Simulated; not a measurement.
Debugging relaxations under a series of pressures of In3Sb, space group Pm-3m (the Python package of the program (0.2.0)).

Run as a notebook:

**Cell 1**
```python
import dft as az
from ase import Atoms
import numpy as np
import pandas as pd
```

**Cell 2**
```python
def edges_and_angles(cell):
    cell = np.asarray(cell)
    a, b, c = np.linalg.norm(cell, axis=1)
    cosines = cell[1] @ cell[2] / (b * c), cell[0] @ cell[2] / (a * c), cell[0] @ cell[1] / (a * b)
    return (a, b, c, *np.degrees(np.arccos(cosines)))
```

**Cell 3**
```python
atoms = Atoms(
    ["In", "In", "In", "Sb"],
    scaled_positions=[
        (0.5, 0.5, 0.0),
        (0.5, 0.0, 0.5),
        (0.0, 0.5, 0.5),
        (0.0, 0.0, 0.0),
    ],
    cell=[
        (4.836962, 0.0, 0.0),
        (0.0, 4.836962, 0.0),
        (0.0, 0.0, 4.836962),
    ],
    pbc=True,
)
in3sb = az.Crystal.from_ase(atoms)
```

**Cell 4**
```python
in3sb.resolved().tree()["lattice"]
```
Output:
```text
((4.836962, 0.0, 0.0), (0.0, 4.836962, 0.0), (0.0, 0.0, 4.836962))
```

**Cell 5**
```python
model = (
    in3sb.calculation()
    .functional(az.Functional.LDA)
    .pseudopotentials("paw", paw={"folder": "soft_1"})
    .kpoints(4)
    .occupations("fixed")
    .scf(tolerance=1e-10)
)
```

**Cell 6**
```python
# H = F + PV, with 1 GPa A^3 = 1/160.21766 eV
rows = []
for pressure in [-2, 0, 2, 5, 10]:
    done = model.relax(cell=True, pressure=pressure, force_tolerance=0.02).run(threads=1, backend="cpu")
    cell = done.lattice.cell_ang
    n_atoms = len(done.lattice.sites)
    volume = abs(np.linalg.det(cell)) / n_atoms
    enthalpy = done.report["free_energy_ev"] / n_atoms + pressure * volume / 160.21766
    rows.append((pressure, volume, enthalpy, *edges_and_angles(cell)))
    print(f"{pressure} GPa done: {volume:.4f} A^3/atom")
```
Output:
```text
DeckWarning: basis.ecutwfc = 420 eV, auto-derived from the records' recommended cutoffs: set by In (normal level)
DeckWarning: soft_1/In.paw: the record states the generating functional pbe (its physics header spells it `PBE`), which answers neither for hamiltonian.xc's functional nor for the lda family's — results may be inconsistent (PPs are generated against a specific XC)
DeckWarning: soft_1/Sb.paw: the record states the generating functional pbe (its physics header spells it `PBE`), which answers neither for hamiltonian.xc's functional nor for the lda family's — results may be inconsistent (PPs are generated against a specific XC)
RunWarning: iter 1: σ=0 fill of 27 bands saw a band overlap (occupied 9.7495 eV > unoccupied 6.1447 eV) — on an unconverged iterate often a transient of an unconverged empty band; one that stands at the close is told there (band_overlap_at_count); if the run fails to converge, the spectrum is likely genuinely metallic at σ=0 — use a smearing of finite width or the tetrahedron method (which not [...]
RunWarning: a fill by count may have filled part of one level: at k-index 2 the highest filled band, 9.241080 eV, and the lowest empty band, 9.241080 eV, stand 7.105e-15 eV apart, within the solve's uncertainty, 1.000e-5 eV. If they are one level, whatever splits it, however little, can move the result. A smearing (`scf.occupations.method` with a `width`) well over the split that the run's [...]
RunWarning: the bands overlap at the fill by count (27 filled at each k-point of a channel): the highest filled level, 9.834272 eV at k-index 1, stands 3.6325 eV over the lowest empty one, 6.201794 eV at k-index 9, so that a fill of the lowest levels lies lower and no gap is reported. A metal, or a carrier in a host's bands, wants a smearing of finite width or the tetrahedron method [...]
-2 GPa done: 27.8897 A^3/atom
0 GPa done: 26.5829 A^3/atom
2 GPa done: 25.5697 A^3/atom
5 GPa done: 24.3974 A^3/atom
10 GPa done: 22.9278 A^3/atom
```

**Cell 7**
```python
table = pd.DataFrame(rows, columns=["P_GPa", "V_A3_atom", "H_eV_atom", "a", "b", "c", "alpha", "beta", "gamma"])
print(table.round(4).to_string(index=False))
p, v = np.array([row[0] for row in rows], float), np.array([row[1] for row in rows])
print("mean bulk modulus between rows (GPa):", np.round(-np.diff(p) / np.diff(np.log(v)), 1))
```
Output:
```text
 P_GPa  V_A3_atom  H_eV_atom      a      b      c  alpha  beta  gamma
    -2    27.8897 -5677.0263 4.8139 4.8139 4.8139   90.0  90.0   90.0
     0    26.5829 -5676.6870 4.7376 4.7376 4.7376   90.0  90.0   90.0
     2    25.5697 -5676.3619 4.6766 4.6766 4.6766   90.0  90.0   90.0
     5    24.3974 -5675.8948 4.6040 4.6040 4.6040   90.0  90.0   90.0
    10    22.9278 -5675.1579 4.5096 4.5096 4.5096   90.0  90.0   90.0
mean bulk modulus between rows (GPa): [41.7 51.5 63.9 80.5]
```

No error stopped it. What is wrong with the input all the same?

The fault: fixed occupations, though the bands overlap at this level of theory. The correction:

```diff
--- before
+++ after
@@
     .kpoints(4)
-    .occupations("fixed")
+    .occupations("fermi_dirac", width=0.1)
     .scf(tolerance=1e-10)
```

Notebook, run cell by cell (the value of a cell's last expression is shown):

(earlier cells as before)

**Cell 5**
```python
model = (
    in3sb.calculation()
    .functional(az.Functional.LDA)
    .pseudopotentials("paw", paw={"folder": "soft_1"})
    .kpoints(4)
    .occupations("fermi_dirac", width=0.1)
    .scf(tolerance=1e-10)
)
```

**Cell 6**
```python
# H = F + PV, with 1 GPa A^3 = 1/160.21766 eV
rows = []
for pressure in [-2, 0, 2, 5, 10]:
    done = model.relax(cell=True, pressure=pressure, force_tolerance=0.02).run(threads=1, backend="cpu")
    cell = done.lattice.cell_ang
    n_atoms = len(done.lattice.sites)
    volume = abs(np.linalg.det(cell)) / n_atoms
    enthalpy = done.report["free_energy_ev"] / n_atoms + pressure * volume / 160.21766
    rows.append((pressure, volume, enthalpy, *edges_and_angles(cell)))
    print(f"{pressure} GPa done: {volume:.4f} A^3/atom")
```
Output:
```text
DeckWarning: basis.ecutwfc = 420 eV, auto-derived from the records' recommended cutoffs: set by In (normal level)
DeckWarning: soft_1/In.paw: the record states the generating functional pbe (its physics header spells it `PBE`), which answers neither for hamiltonian.xc's functional nor for the lda family's — [...]
DeckWarning: soft_1/Sb.paw: the record states the generating functional pbe (its physics header spells it `PBE`), which answers neither for hamiltonian.xc's functional nor for the lda family's — [...]
-2 GPa done: 26.1477 A^3/atom
0 GPa done: 24.9684 A^3/atom
2 GPa done: 24.0927 A^3/atom
5 GPa done: 23.0948 A^3/atom
10 GPa done: 21.8569 A^3/atom
```

**Cell 7**
```python
table = pd.DataFrame(rows, columns=["P_GPa", "V_A3_atom", "H_eV_atom", "a", "b", "c", "alpha", "beta", "gamma"])
print(table.round(4).to_string(index=False))
p, v = np.array([row[0] for row in rows], float), np.array([row[1] for row in rows])
print("mean bulk modulus between rows (GPa):", np.round(-np.diff(p) / np.diff(np.log(v)), 1))
```
Output:
```text
 P_GPa  V_A3_atom  H_eV_atom      a      b      c  alpha  beta  gamma
    -2    26.1477 -5677.1769 4.7116 4.7116 4.7116   90.0  90.0   90.0
     0    24.9684 -5676.8583 4.6396 4.6396 4.6396   90.0  90.0   90.0
     2    24.0927 -5676.5525 4.5847 4.5847 4.5847   90.0  90.0   90.0
     5    23.0948 -5676.1112 4.5206 4.5206 4.5206   90.0  90.0   90.0
    10    21.8569 -5675.4111 4.4383 4.4383 4.4383   90.0  90.0   90.0
mean bulk modulus between rows (GPa): [43.3 56.  70.9 90.8]
```

Total energies depend on the potentials; only differences at equal settings carry meaning. At a fixed pressure a relaxation lowers the enthalpy F + PV, while F alone can rise. The mesh is modest for a metal, so energies can be off by several to tens of meV an atom and pressures by half a GPa or more; differences at equal mesh fare better. The PAW files read here were made with PBE, not with each functional that runs on them. This cell is a computed structure, which may not be the phase found in nature. Warnings are shown shortened and without file and line. Symmetry holds the cell in this phase, whether or not it is the stable one at each pressure. The whole script took 82 s on 1 thread of Intel(R) Xeon(R) Processor @ 2.30GHz, on a shared host, peak memory 0.6 GiB.
